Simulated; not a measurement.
# VSe2: from the listed structure to its properties

This session takes VSe2 and sets out to find the equilibrium cell and see whether it has a gap, which orbitals make up the states near it and how charge is shared.

Computed with an electronic-structure code (DFT r2SCAN, scalar-relativistic, plane waves, PAW, unless a step's input says otherwise).

1 further run of the same task is left out (it didn't finish).

**What was measured.**

From “Signatures of the Kondo effect in VSe2”, 2017, pmc:5591204, for a powder of VSe2 at 300 K: lattice constant a 3.35844 ± 0.00003 Å.

From “Signatures of the Kondo effect in VSe2”, 2017, arxiv:1709.00594, for a powder of VSe2 at 300 K: lattice constant c 6.10141 ± 0.00005 Å.

The runs below are set against these values where they give the same quantity.

## 1. The starting structure

The structure is trigonal, space group P-3m1 (No. 164). Conventional cell: a = 3.355 Å, b = 3.355 Å, c = 6.134 Å, α = 90.00°, β = 90.00°, γ = 120.00°. V (site symmetry -3m) is surrounded by 6 Se at 2.47 Å. Around Se (site symmetry 3m) lie 3 V at 2.47 Å.

Structure file:

```cif
data_structure
_symmetry_space_group_name_H-M 'P 1'
_symmetry_Int_Tables_number 1
_cell_length_a 3.3550
_cell_length_b 3.3550
_cell_length_c 6.1340
_cell_angle_alpha 90.000
_cell_angle_beta 90.000
_cell_angle_gamma 120.000
_cell_volume 59.79
loop_
_atom_site_label
_atom_site_type_symbol
_atom_site_fract_x
_atom_site_fract_y
_atom_site_fract_z
_atom_site_occupancy
V1 V 0.00000 0.00000 0.00000 1
Se1 Se 0.33333 0.66667 0.25000 1
Se2 Se 0.66667 0.33333 0.75000 1
```

The structure comes from the Crystallography Open Database.

## 2. Quick check of gap, pressure and forces

input.yaml reads:

```yaml
crystal:
  lattice:
    - [3.355, 0.0, 0.0]
    - [-1.6775, 2.9055152297, 0.0]
    - [0.0, 0.0, 6.134]
  atoms:
    - { symbol: V, position: [0.0, 0.0, 0.0], spin: 2.0 }
    - { symbol: Se, position: [0.3333333333, 0.6666666667, 0.25] }
    - { symbol: Se, position: [0.6666666667, 0.3333333333, 0.75] }
basis:
  ecutwfc: 500
kpoints:
  mp_grid: { grid: [6, 6, 4] }
hamiltonian:
  xc: r2scan
scf:
  occupations: { method: gaussian, width: 0.1 }
  lower_state_search: "off"
output:
  forces: true
  stress: true
  eigenvalues: true
  populations: true
magnetization:
  spin_polarized: true
```

Command:

```
dft run input.yaml --threads 1 --pin off --max-ram 2560MiB --backend cpu --events-out ev --progress --plain --runs-dir out
```

Output, cut to the lines that bear on the results:

```text
[...]
this state was not tested for a lower state beside it, because the mixer in use, unlike msr1, does not test its closes by its own steps (another_mixer; see scf.mixing.algorithm and scf.lower_state_search)
SCF converged after 19 iterations
Magnetization: 1.0986 μB (23.0493 up, 21.9507 down)
Absolute magnetization: 1.7631 μB (∫|ρ↑−ρ↓|, with the PAW one-centre terms)
Spin contamination: 0.1297 ħ² per cell (⟨S²⟩ above its minimum at these occupations)
Per-site moments (μB) at R_I (Å): [(1.2152820016541948, 1.0191029837293273), (-0.11721135188046407, 1.0191029837293273), (-0.11721135188046422, 1.0191029837293273)]
Free energy (F): -13875.794386 eV
[...]
E sigma→0 (E₀):  -13875.790180 eV
Entropy (-TS):   -0.008413 eV (-2.804 meV/atom)
Fermi energy:    10.731598 eV
[...]
--- Forces (eV/Å), atoms counted from 1 ---
  atom   1  V      0.00000000     0.00000000     0.00000000
  atom   2  Se    -0.00000000     0.00000000     0.17493949
  atom   3  Se    -0.00000000    -0.00000000    -0.17493949
[...]
--- Stress (GPa, compression-positive) ---
        4.498325       0.000000       0.000000
       -0.000000       4.498325       0.000000
        0.000000       0.000000       3.230373
  P = ⅓ Tr σ = 4.0757 GPa (40.757 kbar)
--- Band table (eV; the first three rows and the last of 48) ---
[...]
--- Löwdin populations: 3 sites ---
  site symbol       q [e]    m [muB]
     0      V     12.2854     1.4865
     1     Se     16.2714    -0.2008
     2     Se     16.2714    -0.2008
  spilling = 0.003818 (of n_electrons = 45.000000)
```

Run time: 28 s. Hardware: 1 thread of Arm Neoverse V1, shared host; peak memory 0.5 GiB.

Site by site:

| atom | moment in the atom's sphere (μB) | Löwdin electrons |
| --- | --- | --- |
| V1 | 1.22 | 12.29 |
| Se2 | -0.12 | 16.27 |
| Se3 | -0.12 | 16.27 |

The Löwdin counts miss 0.17 of the 45 electrons, which the atomic orbitals do not span, so they are no charges.

From the probe: pressure 4.1 GPa, largest force 0.17 eV/Å, gap on this mesh none (metal). By this gap the next run takes a mesh of 12×12×8.

## 3. The relaxation

input.yaml reads:

```yaml
crystal:
  lattice:
    - [3.355, 0.0, 0.0]
    - [-1.6775, 2.9055152297, 0.0]
    - [0.0, 0.0, 6.134]
  atoms:
    - { symbol: V, position: [0.0, 0.0, 0.0], spin: 1.34 }
    - { symbol: Se, position: [0.3333333333, 0.6666666667, 0.25], spin: -0.13 }
    - { symbol: Se, position: [0.6666666667, 0.3333333333, 0.75], spin: -0.13 }
basis:
  ecutwfc: 500
kpoints:
  mp_grid: { grid: [12, 12, 8] }
hamiltonian:
  xc: r2scan
scf:
  occupations: { method: gaussian, width: 0.1 }
output:
  forces: true
  stress: true
  eigenvalues: true
  populations: true
magnetization:
  spin_polarized: true
relax:
  adjacent_minimum: "off"
  f_tol: 0.005
  max_steps: 80
  cell: { stress_tol: 0.05 }
```

Command:

```
dft run input.yaml --threads 1 --pin off --max-ram 2560MiB --backend cpu --events-out ev --progress --plain --runs-dir out
```

Output:

```text
Warning: RAYON_NUM_THREADS=1 ignored (pool sized by the plan → 1); use --threads N
Engine: dft, aarch64-unknown-linux-gnu
Pseudopotentials: kind: paw
Pseudopotential: V, paw, valence charge 13, recommended cutoff 500 eV (meta_gga), V.paw
Pseudopotential: Se, paw, valence charge 16, recommended cutoff 500 eV (meta_gga), Se.paw
Functional definition: r2SCAN
  parameter k0 = 0.174
  parameter k1 = 0.065
  parameter a1 = 4.9479
  exchange = r2scan_x(k0 = k0, k1 = k1, a1 = a1)
  correlation = r2scan_c
Crystal: 3 atoms, lattice volume = 59.794 Å³
Basis set: ecut = 500 eV, 1511 PW (Γ), exchange–correlation on 100×100×180 points (64 copies of the dense FFT grid, shifted against one another)
Bands: 28, of which v1, the nominal top of the filled ones, is band 23 counted from 1 (22 counted from 0)
Symmetry: 12 space group operations
Space group: P-3m1 (ITA 164), of the structure as read, at distance tolerance 3.9e-5 Å
Magnetic group: BNS 164.85 (UNI 1315), of the structure as read, at distance tolerance 3.9e-5 Å
k-points: 131 of 1152
Non-local potential: V, projectors of the file, l = 0: 3, l = 1: 2, l = 2: 3, l = 3: 1
Non-local potential: Se, projectors of the file, l = 0: 2, l = 1: 2, l = 2: 3, l = 3: 1
PAW form: soft (Blöchl's): semilocal exchange-correlation on the pseudo side does not see the compensation charge
PAW frozen core: V, regenerated for the run's functional (the file was generated under x = pbe(κ = 0.804, μ = 0.2195149727645171), c = pbe(β = 0.06672455060314922))
PAW frozen core: Se, regenerated for the run's functional (the file was generated under x = pbe(κ = 0.804, μ = 0.2195149727645171), c = pbe(β = 0.06672455060314922))
PAW one-centre angular grid: V, 590 points (default); XC on 160 Gauss nodes
PAW one-centre angular grid: Se, 590 points (default); XC on 160 Gauss nodes
Initial density: superposition of atomic densities (chi_scale 0.1, normalization cell, long waves kept (reshape's long-wave potential 0.07 eV rms))
Starting moments: Σ|m| = 1.6 μB on 3 of 3 sites
Initial wavefunctions: pseudopotential atomic-orbital guess
Functional: x = r2scan, c = r2scan; τ floored in thin density (d = 2e-4 eV/Å³)
SCF iter   1: F=—  HF=-13875.130802 eV  |F-HF|=—  |Δ(HF+E_count)|=         —  Δρ=2.63e-2 (↑2.54e-2 ↓2.63e-2)  dr2=5.65e0  dr2_τ=1.81e-2  dr2_m=2.14e-2  M=1.022 μB ∫|m|=1.499 μB  β_m=1.00  ethr=3.10e-3  ⟨swp⟩=5.9  Hψ=27039  notcnv=0
Mixer restart at iter 1: flushing history
preconditioner: auto → Kerker (q_TF=auto, 2.602 Å⁻¹)  [metal: Δε(μ)=0.023 eV  Ē_g=8.570 eV  σ=0.100 eV  W_gap=0.13  n_scr=22 (ndim 8)  ℏωp=19.8 eV  f_vac=0.017  D(μ)=1.29/eV (n_scr^D=2)]
spin=Collinear: Kerker preconditioning applied to the charge; magnetization (m = ρ↑ − ρ↓) channel mixes plain (no charge-response kernel on spin).
SCF iter   2: F=—  HF=-13875.633672 eV  |F-HF|=—  |Δ(HF+E_count)|=   5.03e-1  Δρ=2.05e-2 (↑2.05e-2 ↓1.99e-2)  dr2=4.00e0  dr2_τ=1.22e-3  dr2_m=3.21e-3  M=1.057 μB ∫|m|=1.576 μB  β_m=0.57  ethr=3.10e-3  ⟨swp⟩=2.0  Hψ=10623  notcnv=0  defer=175  κ⁻¹=1.0e0(r=1)
SCF iter   3: F=—  HF=-13875.060188 eV  |F-HF|=—  |Δ(HF+E_count)|=   5.73e-1  Δρ=1.56e-2 (↑1.56e-2 ↓1.36e-2)  dr2=4.24e-1  dr2_τ=5.54e-3  dr2_m=5.82e-2  M=1.109 μB ∫|m|=1.804 μB  β_m=1.00  ethr=3.10e-3  ⟨swp⟩=3.1  Hψ=12790  notcnv=0  defer=175  κ⁻¹=6.7e-3(r=2)
SCF iter   4: F=—  HF=-13875.349974 eV  |F-HF|=—  |Δ(HF+E_count)|=   2.90e-1  Δρ=9.59e-3 (↑9.56e-3 ↓9.59e-3)  dr2=2.47e-1  dr2_τ=2.76e-3  dr2_m=3.53e-3  M=1.093 μB ∫|m|=1.751 μB  β_m=1.00  ethr=9.42e-4  ⟨swp⟩=2.0  Hψ=13861  notcnv=0  defer=170  κ⁻¹=6.3e-3(r=3)
SCF iter   5: F=—  HF=-13875.712253 eV  |F-HF|=—  |Δ(HF+E_count)|=         —  Δρ=5.62e-3 (↑5.55e-3 ↓5.62e-3)  dr2=1.15e-1  dr2_τ=3.89e-4  dr2_m=1.11e-3  M=1.046 μB ∫|m|=1.684 μB  β_m=1.00  ethr=5.50e-4  ⟨swp⟩=2.1  Hψ=13905  notcnv=0  defer=170
Mixer restart at iter 5: flushing history
SCF iter   6: F=—  HF=-13875.756196 eV  |F-HF|=—  |Δ(HF+E_count)|=   4.39e-2  Δρ=4.71e-3 (↑4.35e-3 ↓4.71e-3)  dr2=8.26e-2  dr2_τ=2.18e-4  dr2_m=1.26e-4  M=1.050 μB ∫|m|=1.689 μB  β_m=1.00  ethr=2.55e-4  ⟨swp⟩=2.0  Hψ=8827  notcnv=0  defer=170  κ⁻¹=1.0e0(r=1)
SCF iter   7: F=—  HF=-13875.791236 eV  |F-HF|=—  |Δ(HF+E_count)|=   3.50e-2  Δρ=2.12e-3 (↑2.04e-3 ↓2.12e-3)  dr2=9.52e-3  dr2_τ=1.15e-4  dr2_m=4.98e-4  M=1.061 μB ∫|m|=1.718 μB  β_m=1.00  ethr=1.84e-4  ⟨swp⟩=2.0  Hψ=14458  notcnv=0  defer=163  κ⁻¹=8.6e-3(r=2)
SCF iter   8: F=—  HF=-13875.787206 eV  |F-HF|=—  |Δ(HF+E_count)|=   4.03e-3  Δρ=1.72e-3 (↑1.72e-3 ↓1.48e-3)  dr2=3.87e-3  dr2_τ=1.00e-4  dr2_m=3.24e-5  M=1.063 μB ∫|m|=1.733 μB  β_m=1.00  ethr=2.12e-5  ⟨swp⟩=2.0  Hψ=11771  notcnv=0  defer=161  κ⁻¹=2.8e-3(r=3)
SCF iter   9: F=—  HF=-13875.793766 eV  |F-HF|=—  |Δ(HF+E_count)|=   6.56e-3  Δρ=1.38e-3 (↑1.38e-3 ↓1.01e-3)  dr2=3.50e-3  dr2_τ=4.10e-5  dr2_m=3.89e-5  M=1.069 μB ∫|m|=1.743 μB  β_m=1.00  ethr=8.60e-6  ⟨swp⟩=2.0  Hψ=10499  notcnv=0  defer=161  κ⁻¹=7.7e-4(r=4)
SCF iter  10: F=—  HF=-13875.795624 eV  |F-HF|=—  |Δ(HF+E_count)|=   1.86e-3  Δρ=9.68e-4 (↑8.29e-4 ↓9.68e-4)  dr2=2.47e-3  dr2_τ=2.15e-5  dr2_m=2.98e-5  M=1.072 μB ∫|m|=1.747 μB  β_m=1.00  ethr=7.79e-6  ⟨swp⟩=1.5  Hψ=7501  notcnv=0  defer=161  κ⁻¹=4.2e-4(r=5)
SCF iter  11: F=—  HF=-13875.797340 eV  |F-HF|=—  |Δ(HF+E_count)|=   1.72e-3  Δρ=5.43e-4 (↑5.43e-4 ↓3.74e-4)  dr2=6.16e-4  dr2_τ=4.79e-6  dr2_m=1.90e-5  M=1.070 μB ∫|m|=1.738 μB  β_m=1.00  ethr=5.49e-6  ⟨swp⟩=2.0  Hψ=10798  notcnv=0  defer=161  κ⁻¹=2.7e-4(r=6)
SCF iter  12: F=—  HF=-13875.798070 eV  |F-HF|=—  |Δ(HF+E_count)|=   7.30e-4  Δρ=1.33e-4 (↑1.23e-4 ↓1.33e-4)  dr2=2.97e-5  dr2_τ=2.22e-7  dr2_m=2.17e-6  M=1.069 μB ∫|m|=1.733 μB  β_m=1.00  ethr=1.37e-6  ⟨swp⟩=2.0  Hψ=11876  notcnv=0  defer=161  κ⁻¹=8.2e-5(r=7)
SCF iter  13: F=—  HF=-13875.798197 eV  |F-HF|=—  |Δ(HF+E_count)|=   1.27e-4  Δρ=1.69e-4 (↑1.69e-4 ↓6.98e-5)  dr2=4.34e-5  dr2_τ=3.48e-7  dr2_m=3.24e-6  M=1.071 μB ∫|m|=1.737 μB  β_m=1.00  ethr=6.60e-8  ⟨swp⟩=2.0  Hψ=13254  notcnv=0  defer=161  κ⁻¹=3.2e-5(r=8)
SCF iter  14: F=—  HF=-13875.798241 eV  |F-HF|=—  |Δ(HF+E_count)|=   4.40e-5  Δρ=9.56e-5 (↑3.81e-5 ↓9.56e-5)  dr2=1.24e-5  dr2_τ=1.33e-7  dr2_m=8.02e-7  M=1.071 μB ∫|m|=1.739 μB  β_m=1.00  ethr=6.60e-8  ⟨swp⟩=2.3  Hψ=13365  notcnv=0  defer=161  κ⁻¹=8.6e-6(r=8)
SCF iter  15: F=—  HF=-13875.798243 eV  |F-HF|=—  |Δ(HF+E_count)|=   1.87e-6  Δρ=3.49e-5 (↑3.49e-5 ↓2.30e-5)  dr2=1.48e-6  dr2_τ=2.55e-8  dr2_m=1.22e-7  M=1.071 μB ∫|m|=1.742 μB  β_m=1.00  ethr=2.75e-8  ⟨swp⟩=1.5  Hψ=8748  notcnv=0  defer=161  κ⁻¹=3.9e-5(r=8)
SCF iter  16: F=—  HF=-13875.798245 eV  |F-HF|=—  |Δ(HF+E_count)|=   2.15e-6  Δρ=2.55e-5 (↑2.55e-5 ↓1.63e-5)  dr2=3.64e-7  dr2_τ=1.13e-8  dr2_m=1.52e-7  M=1.071 μB ∫|m|=1.742 μB  β_m=1.00  ethr=3.29e-9  ⟨swp⟩=2.0  Hψ=13188  notcnv=0  defer=161  κ⁻¹=2.8e-5(r=8)
SCF iter  17: F=—  HF=-13875.798247 eV  |F-HF|=—  |Δ(HF+E_count)|=   2.35e-6  Δρ=1.40e-5 (↑1.40e-5 ↓5.76e-6)  dr2=2.14e-7  dr2_τ=2.22e-9  dr2_m=2.71e-8  M=1.071 μB ∫|m|=1.740 μB  β_m=1.00  ethr=8.09e-10  ⟨swp⟩=2.0  Hψ=13299  notcnv=0  defer=161  κ⁻¹=6.6e-6(r=8)
SCF iter  18: F=—  HF=-13875.798248 eV  |F-HF|=—  |Δ(HF+E_count)|=   2.89e-7  Δρ=5.83e-6 (↑5.83e-6 ↓5.25e-6)  dr2=1.07e-8  dr2_τ=1.12e-9  dr2_m=1.17e-8  M=1.071 μB ∫|m|=1.740 μB  β_m=1.00  ethr=4.75e-10  ⟨swp⟩=2.0  Hψ=13303  notcnv=0  defer=161  κ⁻¹=4.9e-6(r=8)
SCF iter  19: F=—  HF=-13875.798247 eV  |F-HF|=—  |Δ(HF+E_count)|=   1.41e-7  Δρ=1.32e-5 (↑1.32e-5 ↓9.97e-6)  dr2=1.65e-8  dr2_τ=3.16e-9  dr2_m=7.05e-8  M=1.071 μB ∫|m|=1.740 μB  β_m=1.00  ethr=2.39e-11  ⟨swp⟩=5.3  Hψ=25861  notcnv=0  κ⁻¹=9.9e-7(r=8)
SCF iter  20: F=-13875.798248 eV  HF=-13875.798248 eV  |F-HF|=6.86e-10  |Δ(HF+E_count)|=   1.99e-7  Δρ=1.39e-6 (↑1.39e-6 ↓1.37e-6)  dr2=2.58e-9  dr2_τ=3.94e-11  dr2_m=2.52e-10  M=1.071 μB ∫|m|=1.740 μB  ethr=2.39e-11  ⟨swp⟩=4.2  Hψ=23071  notcnv=0
SCF 1 converged in 20 iterations: F = -13875.798248 eV  dr2 = 2.58e-9
relax step   1: F+E_penalty+E_count = -13875.79824757 eV  Δ(F+E_penalty+E_count) = +0.000e0 eV  max|allowed force component| = 1.798e-1 eV/Å  Δτ_max = 0.0000 Å  P = +3.930 GPa  Ω = 59.794 Å³  (20 SCF iters, dr2 threshold 1.00e-7 eV, accepted)
[... 29 lines left out ...]
relax step   2: F+E_penalty+E_count = -13875.80890579 eV  Δ(F+E_penalty+E_count) = -1.066e-2 eV  max|allowed force component| = 3.628e-1 eV/Å  Δτ_max = 0.1109 Å  P = -0.179 GPa  Ω = 66.935 Å³  energy of the carried Pulay correction = -1.299e-3 eV  (19 SCF iters, dr2 threshold 3.00e-7 eV, accepted)
[... 24 lines left out ...]
relax step   3: F+E_penalty+E_count = -13875.83861458 eV  Δ(F+E_penalty+E_count) = -2.971e-2 eV  max|allowed force component| = 2.475e-2 eV/Å  Δτ_max = 0.0548 Å  P = -0.050 GPa  Ω = 64.515 Å³  energy of the carried Pulay correction = -8.757e-4 eV  (17 SCF iters, dr2 threshold 3.00e-7 eV, accepted)
[... 13 lines left out ...]
relax step   4: F+E_penalty+E_count = -13875.83905888 eV  Δ(F+E_penalty+E_count) = -4.443e-4 eV  max|allowed force component| = 1.337e-3 eV/Å  Δτ_max = 0.0010 Å  P = +0.043 GPa  Ω = 64.398 Å³  energy of the carried Pulay correction = -8.548e-4 eV  (9 SCF iters, dr2 threshold 1.98e-7 eV, accepted)
[... 12 lines left out ...]
relax step   5: F+E_penalty+E_count = -13875.83911333 eV  Δ(F+E_penalty+E_count) = -5.445e-5 eV  max|allowed force component| = 1.523e-3 eV/Å  Δτ_max = 0.0039 Å  P = +0.010 GPa  Ω = 64.580 Å³  energy of the carried Pulay correction = -8.873e-4 eV  (8 SCF iters, dr2 threshold 2.99e-8 eV, accepted)
[... 20 lines left out ...]
relax step   6: F+E_penalty+E_count = -13875.84015923 eV  Δ(F+E_penalty+E_count) = -1.046e-3 eV  max|allowed force component| = 1.492e-3 eV/Å  Δτ_max = 0.0000 Å  P = +0.021 GPa  Ω = 64.580 Å³  stress off target by 3.38e-2 GPa  SCF on the basis re-selected at this cell (its energy is not comparable with the rows above)  (15 SCF iters)
basis re-selected at this cell: Δ(F+E_penalty+E_count) = -1.046e-3 eV, ΔP = +0.010 GPa vs the last step (what re-selecting the basis moved, of the pressure what is left beyond the Pulay correction that the steps carried, after the strain that the cell walked since its last selection, with what the two solves' SCF thresholds leave and, on support functions, any second-order correction that the steps lacked; it is no measure of the basis error at this ecutwfc). The dense FFT grid was sized anew with the basis: this SCF ran on 25×25×48 points, the steps before it on 25×25×45, so part of this shift can come from that change (see relax.cell in the input reference). This SCF's stress stands 3.38e-2 GPa from its target on what of the cell is left free (relax.cell.stress_tol is 5.00e-2 GPa) and its largest allowed force component is 1.49e-3 eV/Å (relax.f_tol is 5.00e-3 eV/Å): within both
SCF converged after 15 iterations
Stability not checked: this state was not tested for a lower state beside it, because the mixer in use, unlike msr1, does not test its closes by its own steps (another_mixer; see scf.mixing.algorithm and scf.lower_state_search)
Magnetization: 1.0838 μB (23.0419 up, 21.9581 down)
Absolute magnetization: 1.8441 μB (∫|ρ↑−ρ↓|, with the PAW one-centre terms)
Spin contamination: 0.1540 ħ² per cell (⟨S²⟩ above its minimum at these occupations)
Per-site moments (μB) at R_I (Å): [(1.2574331797700575, 1.0309765402302737), (-0.13582725013280603, 1.0309765402302737), (-0.135827250132806, 1.0309765402302737)]
Free energy (F): -13875.840159 eV
Harris-Foulkes:  -13875.840159 eV  (|F-HF|=5.46e-12)
Internal energy: -13875.832414 eV  (E = F + TS)
E sigma→0 (E₀):  -13875.836287 eV
Entropy (-TS):   -0.007745 eV (-2.582 meV/atom)
Fermi energy:    9.410614 eV
--- Per-component energies (eV) ---
  E_band       = -1009.025905
  E_kinetic    = 572.680037
  E_local      = -6464.485347  (includes V_loc(G=0)·N_el)
  E_nonlocal   = -1235.639770
  E_hartree    = 3141.166276
  E_xc         = -323.327244
  E_vxc        = -395.641917  (∫ρ·V_xc dr)
  E_paw        = -4971.475548  (= ΣΔE_a)
  E_vpaw       = 209.137988  (= ΣTr[D̂ρ^β])
  E_aug_tail   = -0.000244  (compensation charges beyond the density's cutoff)
  E_vtau       = 22.590683  (kinetic-family band-sum trace: ∫τ·v_τ [+ j·A + Jᵃ·Aᵃ] dr)
  E_ewald      = -4590.955251
  E_core_change = -3.795321  (= ΣΔE_core)
  E_smearing   = -0.007745  (= −TS)
  E_closure    = -0.000000  (closes the sum)
  Σ components = -13875.840159   (vs F -13875.840159, Δ=0.00e0)
--- Forces (eV/Å), atoms counted from 1 ---
  atom   1  V     -0.00000000     0.00000000     0.00000000
  atom   2  Se    -0.00000000     0.00000000    -0.00149210
  atom   3  Se    -0.00000000    -0.00000000     0.00149210
  max |Σ_I F_I| component: 2.31e-18 eV/Å
--- Stress (GPa, compression-positive) ---
        0.014053      -0.000000       0.000000
        0.000000       0.014053       0.000000
        0.000000       0.000000       0.033778
  P = ⅓ Tr σ = 0.0206 GPa (0.206 kbar)
--- Band table (eV; the first three rows and the last of 262) ---
  k-point 0 ↑: bands = ["-58.6959", "-38.9364", "-38.9364", "-38.9357", "-38.9357", "-38.9066", "-38.9066", "-38.9063", "-38.9063", "-38.8926", "-38.8920", "-31.3863", "-31.3863", "-31.3839", "-5.3877", "-4.0431", "3.6410", "6.7058", "6.7058", "8.4692", "8.4692", "8.8563", "8.8731", "10.1686", "10.1686", "12.6377", "12.6377", "15.8349"]
[... 3 lines left out ...]
--- Relaxed structure (5 steps of the walk, 5 accepted, 1 SCFs on fresh bases) ---
  F+E_penalty+E_count = -13875.84015923 eV   max|allowed force component| = 1.492e-3 eV/Å   (the final SCF, on the basis selected at the relaxed cell)
  cell:  # Å, volume = 64.5803 Å³
    - [3.4218391560566914, -4.957177244170457e-33, 8.812759545191924e-34]
    - [-1.7109195780283457, 2.9633996368093984, 6.256183930788068e-18]
    - [5.0351590024382855e-34, 1.3207789048635451e-17, 6.368692468171451]
  atoms:
    - { symbol: V, position: [1.3557504913830532e-34, 1.1807071869301026e-34, -3.7707281295007214e-19] }
    - { symbol: Se, position: [0.3333333333333333, 0.6666666666666666, 0.24038088650740072] }
    - { symbol: Se, position: [0.6666666666666666, 0.3333333333333333, 0.7596191134925993] }
--- Löwdin populations: 3 sites ---
  site symbol       q [e]    m [muB]
     0      V     12.2469     1.5283
     1     Se     16.2924    -0.2289
     2     Se     16.2924    -0.2289
  spilling = 0.003741 (of n_electrons = 45.000000)
```

Run time: 9.4 min. Hardware: 1 thread of Arm Neoverse V1, shared host; peak memory 0.82 GiB.

The steps of the relaxation:

```csv
step,energy from step 1 (eV/cell),largest force component (eV/Å),pressure (GPa),volume (Å³)
1,0.0000,0.1798,3.93,59.79
2,-0.0107,0.3628,-0.18,66.93
3,-0.0404,0.0247,-0.05,64.52
4,-0.0408,0.0013,0.04,64.40
5,-0.0409,0.0015,0.01,64.58
6,-0.0419,0.0015,0.02,64.58
```

Step 1 is the start. Step 6 repeats the geometry before it on a plane-wave basis chosen anew for that cell, so its energy need not be comparable with the rows above.

|  | before | after | change |
| --- | --- | --- | --- |
| a (Å) | 3.355 | 3.422 | +2.0 % |
| b (Å) | 3.355 | 3.422 | +2.0 % |
| c (Å) | 6.134 | 6.369 | +3.8 % |
| volume (Å³/atom) | 19.93 | 21.53 | +8.0 % |
| shortest distance (Å) | 2.471 | 2.499 | +1.2 % |
| space group (0.01 Å) | P-3m1 | P-3m1 | same |

The run keeps the 12 symmetry operations of the start, so it could not have lowered the symmetry.

By site:

| atom | moment in the atom's sphere (μB) | Löwdin electrons |
| --- | --- | --- |
| V1 | 1.26 | 12.25 |
| Se2 | -0.14 | 16.29 |
| Se3 | -0.14 | 16.29 |

The Löwdin counts miss 0.17 of the 45 electrons, which the atomic orbitals do not span, so they are no charges.

(Continued in part 2 of 3.)
